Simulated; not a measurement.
# BGeH4 (doublet): wB97M-V, B2PLYP over a scan of the distance Ge1–B2, cc-pVDZ, part 2 of 3

Gaussian basis; cc-pVDZ, all electrons in the functionals, frozen cores in the correlation of double hybrids and RPA. The steps go on from the part before.

## (9) wB97M-V, 3.691 Å

in.yaml

```yaml
crystal:
  periodic: [false, false, false]
  atoms:
    - {symbol: Ge, position_ang: [0.000000, 0.000000, 0.534147]}
    - {symbol: B, position_ang: [0.000000, 0.000000, -3.156853]}
    - {symbol: H, position_ang: [0.000000, 1.255258, 1.418794]}
    - {symbol: H, position_ang: [0.000000, -1.255258, 1.418794]}
    - {symbol: H, position_ang: [0.000000, 1.042369, -3.736262]}
    - {symbol: H, position_ang: [0.000000, -1.042369, -3.736262]}
basis:
  gaussian: {orbitals: cc-pVDZ}
magnetization: {spin_polarized: true, initial_magnetization: 1}
hamiltonian: {xc: {name: wB97M-V}}
output: {forces: true, orbitals: {seedname: orbitals}}
```

On the command line:

```
dft run in.yaml --threads 1 --pin off --events-out ev --progress --plain --max-ram 2393MiB
```

What it wrote:

```text
Functional definition: wB97M-V
  name "wB97M-V"
  cite "Mardirossian & Head-Gordon, J. Chem. Phys. 144, 214110 (2016) doi:10.1063/1.4952647"
  cite "Becke, J. Chem. Phys. 107, 8554 (1997) doi:10.1063/1.475007"
  cite "Vydrov & Van Voorhis, J. Chem. Phys. 133, 244103 (2010) doi:10.1063/1.3521275"
  # Of w^i u^j: cxij and so on, Table III.
  parameter omega = 0.3/bohr
  parameter cx = 0.15
  parameter cx01 = 1.007
  parameter cx10 = 0.259
  parameter css00 = 0.443
  parameter css04 = -1.437
  parameter css10 = -4.535
  parameter css20 = -3.390
  parameter css43 = 4.278
  parameter cos00 = 1.000
  parameter cos10 = 1.358
  parameter cos20 = 2.924
  parameter cos21 = -8.812
  parameter cos60 = -1.390
  parameter cos61 = 9.142
  parameter b = 6.0
  parameter c = 0.01
  gx(w, u) = 1 - cx + cx01*u + cx10*w
  gss(w, u) = css00 + css04*u^4 + css10*w + css20*w^2 + css43*w^4*u^3
  gos(w, u) = cos00 + cos10*w + (cos20 + cos21*u)*w^2 + (cos60 + cos61*u)*w^6
  exchange = spin_sum(e_x_unif_sr(omega)*gx(b97_w, b97_u_x)) + cx*exact_x_sr(omega) + exact_x_lr(omega)
  correlation = spin_sum(e_c_pw_mod_same_spin*gss(b97_w, b97_u_same))
      + integral(e_c_pw_mod_opposite_spin*gos(b97_w_opposite, b97_u_opposite)) + vv10(b, c)
632 factors; integrals over basis functions are off by at most 1.2e-3 eV
208 factors; integrals over basis functions are off by at most 1.2e-5 eV
mean field evaluation 1: about -57248.5816 eV, gradient 7.3e0 eV
mean field evaluation 2: about -57249.1995 eV, gradient 2.9e0 eV
mean field evaluation 4: about -57249.3148 eV, gradient 3.1e-1 eV
mean field evaluation 8: about -57249.3588 eV, gradient 2.6e-2 eV
mean field evaluation 16: about -57249.3588 eV, gradient 2.7e-5 eV
mean field -57249.35878007 eV, -2103.8751301583 hartree, gradient 2.6e-6 eV, S^2 0.751273; 2 other end points of the search recorded, 0 dependent functions left out
the calculation of the forces begins
reference -57249.35882363 eV, -2103.8751317593 hartree; 21, 20 occupied and 40, 41 virtual orbitals, 632 factors
Total energy: -57249.35882363 eV, -2103.8751317593 hartree
Atom 0 at     0.000000     0.000000     0.534147 Å, force     0.000000     0.000000    -2.196398 eV/Å
Atom 1 at     0.000000     0.000000    -3.156853 Å, force    -0.000000    -0.000000    -0.167013 eV/Å
Atom 2 at     0.000000     1.255258     1.418794 Å, force    -0.000000     0.203834     1.155512 eV/Å
Atom 3 at     0.000000    -1.255258     1.418794 Å, force     0.000000    -0.203834     1.155512 eV/Å
Atom 4 at     0.000000     1.042369    -3.736262 Å, force     0.000000     0.371758     0.026194 eV/Å
Atom 5 at     0.000000    -1.042369    -3.736262 Å, force     0.000000    -0.371758     0.026194 eV/Å
Dipole moment:    -0.000000     0.000000     0.099723 e Å
```

Run time: 21 s. Hardware: 1 thread of Arm Neoverse V1, shared host.

From the report: ⟨S²⟩ of the determinant 0.751 (pure doublet: 0.75).

From 1.974 Å: +334.8 kJ/mol.

## (10) wB97M-V, 4.282 Å

in.yaml

```yaml
crystal:
  periodic: [false, false, false]
  atoms:
    - {symbol: Ge, position_ang: [0.000000, 0.000000, 0.620801]}
    - {symbol: B, position_ang: [0.000000, 0.000000, -3.661199]}
    - {symbol: H, position_ang: [0.000000, 1.255258, 1.505448]}
    - {symbol: H, position_ang: [0.000000, -1.255258, 1.505448]}
    - {symbol: H, position_ang: [0.000000, 1.042369, -4.240608]}
    - {symbol: H, position_ang: [0.000000, -1.042369, -4.240608]}
basis:
  gaussian: {orbitals: cc-pVDZ}
magnetization: {spin_polarized: true, initial_magnetization: 1}
hamiltonian: {xc: {name: wB97M-V}}
output: {orbitals: {seedname: orbitals}}
```

The command is unchanged.

What it wrote, cut to the lines that bear on the results:

```text
Functional definition: wB97M-V
  name "wB97M-V"
  cite "Mardirossian & Head-Gordon, J. Chem. Phys. 144, 214110 (2016) doi:10.1063/1.4952647"
  cite "Becke, J. Chem. Phys. 107, 8554 (1997) doi:10.1063/1.475007"
  cite "Vydrov & Van Voorhis, J. Chem. Phys. 133, 244103 (2010) doi:10.1063/1.3521275"
  # Of w^i u^j: cxij and so on, Table III.
[...]
  gx(w, u) = 1 - cx + cx01*u + cx10*w
[...]
632 factors; integrals over basis functions are off by at most 1.2e-3 eV
208 factors; integrals over basis functions are off by at most 1.5e-5 eV
[...]
mean field -57249.39300065 eV, -2103.8763877414 hartree, gradient 4.1e-6 eV, S^2 0.750917; 2 other end points of the search recorded, 0 dependent functions left out
reference -57249.39304613 eV, -2103.8763894128 hartree; 21, 20 occupied and 40, 41 virtual orbitals, 632 factors
Total energy: -57249.39304613 eV, -2103.8763894128 hartree
```

Wall time 17 s (1 thread of Arm Neoverse V1, shared host).

From the report: ⟨S²⟩ of the determinant 0.751 (pure doublet: 0.75).

From 1.974 Å: +331.5 kJ/mol.

## (11) wB97M-V, 5.232 Å

in.yaml

```yaml
crystal:
  periodic: [false, false, false]
  atoms:
    - {symbol: Ge, position_ang: [0.000000, 0.000000, 0.760092]}
    - {symbol: B, position_ang: [0.000000, 0.000000, -4.471908]}
    - {symbol: H, position_ang: [0.000000, 1.255258, 1.644739]}
    - {symbol: H, position_ang: [0.000000, -1.255258, 1.644739]}
    - {symbol: H, position_ang: [0.000000, 1.042369, -5.051317]}
    - {symbol: H, position_ang: [0.000000, -1.042369, -5.051317]}
basis:
  gaussian: {orbitals: cc-pVDZ}
magnetization: {spin_polarized: true, initial_magnetization: 1}
hamiltonian: {xc: {name: wB97M-V}}
output: {orbitals: {seedname: orbitals}}
```

Launched as before.

What it wrote, cut to the lines that bear on the results:

```text
Functional definition: wB97M-V
  name "wB97M-V"
  cite "Mardirossian & Head-Gordon, J. Chem. Phys. 144, 214110 (2016) doi:10.1063/1.4952647"
  cite "Becke, J. Chem. Phys. 107, 8554 (1997) doi:10.1063/1.475007"
  cite "Vydrov & Van Voorhis, J. Chem. Phys. 133, 244103 (2010) doi:10.1063/1.3521275"
  # Of w^i u^j: cxij and so on, Table III.
[...]
  gx(w, u) = 1 - cx + cx01*u + cx10*w
[...]
632 factors; integrals over basis functions are off by at most 1.2e-3 eV
208 factors; integrals over basis functions are off by at most 1.4e-5 eV
[...]
mean field -57249.40110942 eV, -2103.8766857334 hartree, gradient 7.6e-6 eV, S^2 0.750733; 2 other end points of the search recorded, 0 dependent functions left out
reference -57249.40115763 eV, -2103.8766875049 hartree; 21, 20 occupied and 40, 41 virtual orbitals, 632 factors
Total energy: -57249.40115763 eV, -2103.8766875049 hartree
```

Wall time 17 s (1 thread of Arm Neoverse V1, shared host).

From the report: ⟨S²⟩ of the determinant 0.751 (pure doublet: 0.75).

From 1.974 Å: +330.7 kJ/mol.

## (12) wB97M-V, 6.777 Å

in.yaml

```yaml
crystal:
  periodic: [false, false, false]
  atoms:
    - {symbol: Ge, position_ang: [0.000000, 0.000000, 0.986622]}
    - {symbol: B, position_ang: [0.000000, 0.000000, -5.790378]}
    - {symbol: H, position_ang: [0.000000, 1.255258, 1.871269]}
    - {symbol: H, position_ang: [0.000000, -1.255258, 1.871269]}
    - {symbol: H, position_ang: [0.000000, 1.042369, -6.369787]}
    - {symbol: H, position_ang: [0.000000, -1.042369, -6.369787]}
basis:
  gaussian: {orbitals: cc-pVDZ}
magnetization: {spin_polarized: true, initial_magnetization: 1}
hamiltonian: {xc: {name: wB97M-V}}
output: {forces: true, orbitals: {seedname: orbitals}}
```

Same command.

What it wrote:

```text
Functional definition: wB97M-V
  name "wB97M-V"
  cite "Mardirossian & Head-Gordon, J. Chem. Phys. 144, 214110 (2016) doi:10.1063/1.4952647"
  cite "Becke, J. Chem. Phys. 107, 8554 (1997) doi:10.1063/1.475007"
  cite "Vydrov & Van Voorhis, J. Chem. Phys. 133, 244103 (2010) doi:10.1063/1.3521275"
  # Of w^i u^j: cxij and so on, Table III.
  parameter omega = 0.3/bohr
  parameter cx = 0.15
  parameter cx01 = 1.007
  parameter cx10 = 0.259
  parameter css00 = 0.443
  parameter css04 = -1.437
  parameter css10 = -4.535
  parameter css20 = -3.390
  parameter css43 = 4.278
  parameter cos00 = 1.000
  parameter cos10 = 1.358
  parameter cos20 = 2.924
  parameter cos21 = -8.812
  parameter cos60 = -1.390
  parameter cos61 = 9.142
  parameter b = 6.0
  parameter c = 0.01
  gx(w, u) = 1 - cx + cx01*u + cx10*w
  gss(w, u) = css00 + css04*u^4 + css10*w + css20*w^2 + css43*w^4*u^3
  gos(w, u) = cos00 + cos10*w + (cos20 + cos21*u)*w^2 + (cos60 + cos61*u)*w^6
  exchange = spin_sum(e_x_unif_sr(omega)*gx(b97_w, b97_u_x)) + cx*exact_x_sr(omega) + exact_x_lr(omega)
  correlation = spin_sum(e_c_pw_mod_same_spin*gss(b97_w, b97_u_same))
      + integral(e_c_pw_mod_opposite_spin*gos(b97_w_opposite, b97_u_opposite)) + vv10(b, c)
632 factors; integrals over basis functions are off by at most 1.2e-3 eV
208 factors; integrals over basis functions are off by at most 1.4e-5 eV
mean field evaluation 1: about -57249.0216 eV, gradient 6.0e0 eV
mean field evaluation 2: about -57249.3271 eV, gradient 1.6e0 eV
mean field evaluation 4: about -57249.3563 eV, gradient 6.4e-1 eV
mean field evaluation 8: about -57249.4031 eV, gradient 5.1e-2 eV
mean field evaluation 16: about -57249.4031 eV, gradient 7.1e-5 eV
mean field -57249.40314955 eV, -2103.8767607067 hartree, gradient 6.3e-6 eV, S^2 0.750693; 2 other end points of the search recorded, 0 dependent functions left out
the calculation of the forces begins
reference -57249.40320146 eV, -2103.8767626146 hartree; 21, 20 occupied and 40, 41 virtual orbitals, 632 factors
Total energy: -57249.40320146 eV, -2103.8767626146 hartree
Atom 0 at     0.000000     0.000000     0.986622 Å, force    -0.000000     0.000000    -2.269605 eV/Å
Atom 1 at     0.000000     0.000000    -5.790378 Å, force     0.000000    -0.000000    -0.226075 eV/Å
Atom 2 at     0.000000     1.255258     1.871269 Å, force     0.000000     0.173243     1.135244 eV/Å
Atom 3 at     0.000000    -1.255258     1.871269 Å, force     0.000000    -0.173243     1.135244 eV/Å
Atom 4 at     0.000000     1.042369    -6.369787 Å, force     0.000000     0.367522     0.112596 eV/Å
Atom 5 at     0.000000    -1.042369    -6.369787 Å, force    -0.000000    -0.367522     0.112596 eV/Å
Dipole moment:    -0.000000    -0.000000     0.038238 e Å
```

Wall time 17 s (1 thread of Arm Neoverse V1, shared host).

From the report: ⟨S²⟩ of the determinant 0.751 (pure doublet: 0.75).

From 1.974 Å: +330.5 kJ/mol.

## (13) B2PLYP, 1.616 Å

in.yaml

```yaml
crystal:
  periodic: [false, false, false]
  atoms:
    - {symbol: Ge, position_ang: [0.000000, 0.000000, 0.229907]}
    - {symbol: B, position_ang: [0.000000, 0.000000, -1.386093]}
    - {symbol: H, position_ang: [0.000000, 1.255258, 1.114554]}
    - {symbol: H, position_ang: [0.000000, -1.255258, 1.114554]}
    - {symbol: H, position_ang: [0.000000, 1.042369, -1.965502]}
    - {symbol: H, position_ang: [0.000000, -1.042369, -1.965502]}
basis:
  gaussian: {orbitals: cc-pVDZ}
magnetization: {spin_polarized: true, initial_magnetization: 1}
hamiltonian: {xc: {name: B2PLYP}}
correlation: {electrons: outside_noble_gas}
```

Same command.

What it wrote, cut to the lines that bear on the results:

```text
Functional definition: B2PLYP
  name "B2PLYP"
  cite "Grimme, J. Chem. Phys. 124, 034108 (2006) doi:10.1063/1.2148954"
  cite "Becke, Phys. Rev. A 38, 3098 (1988) doi:10.1103/PhysRevA.38.3098"
  cite "Lee, Yang & Parr, Phys. Rev. B 37, 785 (1988) doi:10.1103/PhysRevB.37.785"
[...]
630 factors; integrals over basis functions are off by at most 1.0e-3 eV
[...]
mean field -57240.83373261 eV, -2103.5618404430 hartree, gradient 1.2e-6 eV, S^2 0.753257; 0 other end points of the search recorded, 0 dependent functions left out
15 core orbitals not correlated: weight in the atoms' cores, before any rotation towards them, 0.998 or more for the frozen orbitals, at most 0.001 for the correlated occupied ones
reference -57240.83386957 eV, -2103.5618454759 hartree; 6, 5 occupied and 40, 41 virtual orbitals, 630 factors
second order -5.77488344 eV of doubles, -0.00000000 eV of singles
Total energy: -57242.39308810 eV, -2103.6191457000 hartree
```

Run time: 3 s. Hardware: 1 thread of Arm Neoverse V1, shared host.

From the report: ⟨S²⟩ of the determinant 0.753 (pure doublet: 0.75).

## (14) B2PLYP, 1.777 Å

in.yaml

```yaml
crystal:
  periodic: [false, false, false]
  atoms:
    - {symbol: Ge, position_ang: [0.000000, 0.000000, 0.253513]}
    - {symbol: B, position_ang: [0.000000, 0.000000, -1.523487]}
    - {symbol: H, position_ang: [0.000000, 1.255258, 1.138160]}
    - {symbol: H, position_ang: [0.000000, -1.255258, 1.138160]}
    - {symbol: H, position_ang: [0.000000, 1.042369, -2.102896]}
    - {symbol: H, position_ang: [0.000000, -1.042369, -2.102896]}
basis:
  gaussian: {orbitals: cc-pVDZ}
magnetization: {spin_polarized: true, initial_magnetization: 1}
hamiltonian: {xc: {name: B2PLYP}}
correlation: {electrons: outside_noble_gas}
```

The command is unchanged.

What it wrote, cut to the lines that bear on the results:

```text
Functional definition: B2PLYP
  name "B2PLYP"
  cite "Grimme, J. Chem. Phys. 124, 034108 (2006) doi:10.1063/1.2148954"
  cite "Becke, Phys. Rev. A 38, 3098 (1988) doi:10.1103/PhysRevA.38.3098"
  cite "Lee, Yang & Parr, Phys. Rev. B 37, 785 (1988) doi:10.1103/PhysRevB.37.785"
[...]
630 factors; integrals over basis functions are off by at most 1.1e-3 eV
[...]
mean field -57242.30129215 eV, -2103.6157722610 hartree, gradient 9.9e-6 eV, S^2 0.753392; 0 other end points of the search recorded, 0 dependent functions left out
15 core orbitals not correlated: weight in the atoms' cores, before any rotation towards them, 0.999 or more for the frozen orbitals, at most 0.001 for the correlated occupied ones
reference -57242.30143113 eV, -2103.6157773687 hartree; 6, 5 occupied and 40, 41 virtual orbitals, 630 factors
second order -5.77810753 eV of doubles, -0.00000000 eV of singles
Total energy: -57243.86152017 eV, -2103.6731095832 hartree
```

It took 3.5 s on 1 thread of Arm Neoverse V1, shared host.

From the report: ⟨S²⟩ of the determinant 0.753 (pure doublet: 0.75).

## (15) B2PLYP, 1.974 Å

in.yaml

```yaml
crystal:
  periodic: [false, false, false]
  atoms:
    - {symbol: Ge, position_ang: [0.000000, 0.000000, 0.282333]}
    - {symbol: B, position_ang: [0.000000, 0.000000, -1.691224]}
    - {symbol: H, position_ang: [0.000000, 1.255258, 1.166980]}
    - {symbol: H, position_ang: [0.000000, -1.255258, 1.166980]}
    - {symbol: H, position_ang: [0.000000, 1.042369, -2.270633]}
    - {symbol: H, position_ang: [0.000000, -1.042369, -2.270633]}
basis:
  gaussian: {orbitals: cc-pVDZ}
magnetization: {spin_polarized: true, initial_magnetization: 1}
hamiltonian: {xc: {name: B2PLYP}}
correlation: {electrons: outside_noble_gas}
```

Same command.

What it wrote, cut to the lines that bear on the results:

```text
Functional definition: B2PLYP
  name "B2PLYP"
  cite "Grimme, J. Chem. Phys. 124, 034108 (2006) doi:10.1063/1.2148954"
  cite "Becke, Phys. Rev. A 38, 3098 (1988) doi:10.1103/PhysRevA.38.3098"
  cite "Lee, Yang & Parr, Phys. Rev. B 37, 785 (1988) doi:10.1103/PhysRevB.37.785"
[...]
630 factors; integrals over basis functions are off by at most 1.1e-3 eV
[...]
mean field -57242.79146656 eV, -2103.6337858383 hartree, gradient 3.0e-6 eV, S^2 0.753762; 0 other end points of the search recorded, 0 dependent functions left out
15 core orbitals not correlated: weight in the atoms' cores, before any rotation towards them, 0.999 or more for the frozen orbitals, at most 0.001 for the correlated occupied ones
reference -57242.79160831 eV, -2103.6337910477 hartree; 6, 5 occupied and 40, 41 virtual orbitals, 630 factors
second order -5.79331528 eV of doubles, -0.00000000 eV of singles
Total energy: -57244.35580344 eV, -2103.6912741583 hartree
```

Run time: 3.2 s. Hardware: 1 thread of Arm Neoverse V1, shared host.

From the report: ⟨S²⟩ of the determinant 0.754 (pure doublet: 0.75).

## (16) B2PLYP, 2.130 Å

in.yaml

```yaml
crystal:
  periodic: [false, false, false]
  atoms:
    - {symbol: Ge, position_ang: [0.000000, 0.000000, 0.305271]}
    - {symbol: B, position_ang: [0.000000, 0.000000, -1.824729]}
    - {symbol: H, position_ang: [0.000000, 1.255258, 1.189918]}
    - {symbol: H, position_ang: [0.000000, -1.255258, 1.189918]}
    - {symbol: H, position_ang: [0.000000, 1.042369, -2.404138]}
    - {symbol: H, position_ang: [0.000000, -1.042369, -2.404138]}
basis:
  gaussian: {orbitals: cc-pVDZ}
magnetization: {spin_polarized: true, initial_magnetization: 1}
hamiltonian: {xc: {name: B2PLYP}}
correlation: {electrons: outside_noble_gas}
```

Launched as before.

What it wrote, cut to the lines that bear on the results:

```text
Functional definition: B2PLYP
  name "B2PLYP"
  cite "Grimme, J. Chem. Phys. 124, 034108 (2006) doi:10.1063/1.2148954"
  cite "Becke, Phys. Rev. A 38, 3098 (1988) doi:10.1103/PhysRevA.38.3098"
  cite "Lee, Yang & Parr, Phys. Rev. B 37, 785 (1988) doi:10.1103/PhysRevB.37.785"
[...]
630 factors; integrals over basis functions are off by at most 1.1e-3 eV
[...]
mean field -57242.65653812 eV, -2103.6288273096 hartree, gradient 5.8e-6 eV, S^2 0.754274; 0 other end points of the search recorded, 0 dependent functions left out
15 core orbitals not correlated: weight in the atoms' cores, before any rotation towards them, 0.999 or more for the frozen orbitals, at most 0.001 for the correlated occupied ones
reference -57242.65668204 eV, -2103.6288325986 hartree; 6, 5 occupied and 40, 41 virtual orbitals, 630 factors
second order -5.81055959 eV of doubles, -0.00000000 eV of singles
Total energy: -57244.22553313 eV, -2103.6864868127 hartree
```

Wall time 3.3 s (1 thread of Arm Neoverse V1, shared host).

From the report: ⟨S²⟩ of the determinant 0.754 (pure doublet: 0.75).

From 1.974 Å: +12.6 kJ/mol.

## (17) B2PLYP, 2.450 Å

in.yaml

```yaml
crystal:
  periodic: [false, false, false]
  atoms:
    - {symbol: Ge, position_ang: [0.000000, 0.000000, 0.352190]}
    - {symbol: B, position_ang: [0.000000, 0.000000, -2.097810]}
    - {symbol: H, position_ang: [0.000000, 1.255258, 1.236837]}
    - {symbol: H, position_ang: [0.000000, -1.255258, 1.236837]}
    - {symbol: H, position_ang: [0.000000, 1.042369, -2.677219]}
    - {symbol: H, position_ang: [0.000000, -1.042369, -2.677219]}
basis:
  gaussian: {orbitals: cc-pVDZ}
magnetization: {spin_polarized: true, initial_magnetization: 1}
hamiltonian: {xc: {name: B2PLYP}}
correlation: {electrons: outside_noble_gas}
```

The command is unchanged.

What it wrote, cut to the lines that bear on the results:

```text
Functional definition: B2PLYP
  name "B2PLYP"
  cite "Grimme, J. Chem. Phys. 124, 034108 (2006) doi:10.1063/1.2148954"
  cite "Becke, Phys. Rev. A 38, 3098 (1988) doi:10.1103/PhysRevA.38.3098"
  cite "Lee, Yang & Parr, Phys. Rev. B 37, 785 (1988) doi:10.1103/PhysRevB.37.785"
[...]
632 factors; integrals over basis functions are off by at most 1.2e-3 eV
[...]
mean field -57241.81112348 eV, -2103.5977588948 hartree, gradient 6.2e-6 eV, S^2 0.756951; 0 other end points of the search recorded, 0 dependent functions left out
15 core orbitals not correlated: weight in the atoms' cores, before any rotation towards them, 0.999 or more for the frozen orbitals, at most 0.001 for the correlated occupied ones
reference -57241.81127216 eV, -2103.5977643587 hartree; 6, 5 occupied and 40, 41 virtual orbitals, 632 factors
second order -5.85219730 eV of doubles, -0.00000000 eV of singles
Total energy: -57243.39136543 eV, -2103.6558317153 hartree
```

Wall time 3.6 s (1 thread of Arm Neoverse V1, shared host).

From the report: ⟨S²⟩ of the determinant 0.757 (pure doublet: 0.75).

From 1.974 Å: +93.1 kJ/mol.

## (18) B2PLYP, 2.779 Å

in.yaml

```yaml
crystal:
  periodic: [false, false, false]
  atoms:
    - {symbol: Ge, position_ang: [0.000000, 0.000000, 0.400428]}
    - {symbol: B, position_ang: [0.000000, 0.000000, -2.378572]}
    - {symbol: H, position_ang: [0.000000, 1.255258, 1.285075]}
    - {symbol: H, position_ang: [0.000000, -1.255258, 1.285075]}
    - {symbol: H, position_ang: [0.000000, 1.042369, -2.957981]}
    - {symbol: H, position_ang: [0.000000, -1.042369, -2.957981]}
basis:
  gaussian: {orbitals: cc-pVDZ}
magnetization: {spin_polarized: true, initial_magnetization: 1}
hamiltonian: {xc: {name: B2PLYP}}
correlation: {electrons: outside_noble_gas}
```

Same command.

What it wrote, cut to the lines that bear on the results:

```text
Functional definition: B2PLYP
  name "B2PLYP"
  cite "Grimme, J. Chem. Phys. 124, 034108 (2006) doi:10.1063/1.2148954"
  cite "Becke, Phys. Rev. A 38, 3098 (1988) doi:10.1103/PhysRevA.38.3098"
  cite "Lee, Yang & Parr, Phys. Rev. B 37, 785 (1988) doi:10.1103/PhysRevB.37.785"
[...]
632 factors; integrals over basis functions are off by at most 1.2e-3 eV
[...]
mean field -57240.76985807 eV, -2103.5594930966 hartree, gradient 3.7e-6 eV, S^2 0.778891; 2 other end points of the search recorded, 0 dependent functions left out
15 core orbitals not correlated: weight in the atoms' cores, before any rotation towards them, 0.999 or more for the frozen orbitals, at most 0.001 for the correlated occupied ones
reference -57240.77001289 eV, -2103.5594987864 hartree; 6, 5 occupied and 40, 41 virtual orbitals, 632 factors
second order -5.86754024 eV of doubles, -0.00000000 eV of singles
Total energy: -57242.35424876 eV, -2103.6177183806 hartree
```

Wall time 4.7 s (1 thread of Arm Neoverse V1, shared host).

From the report: ⟨S²⟩ of the determinant 0.779 (pure doublet: 0.75).

From 1.974 Å: +193.1 kJ/mol.

[end of part 2 of 3]
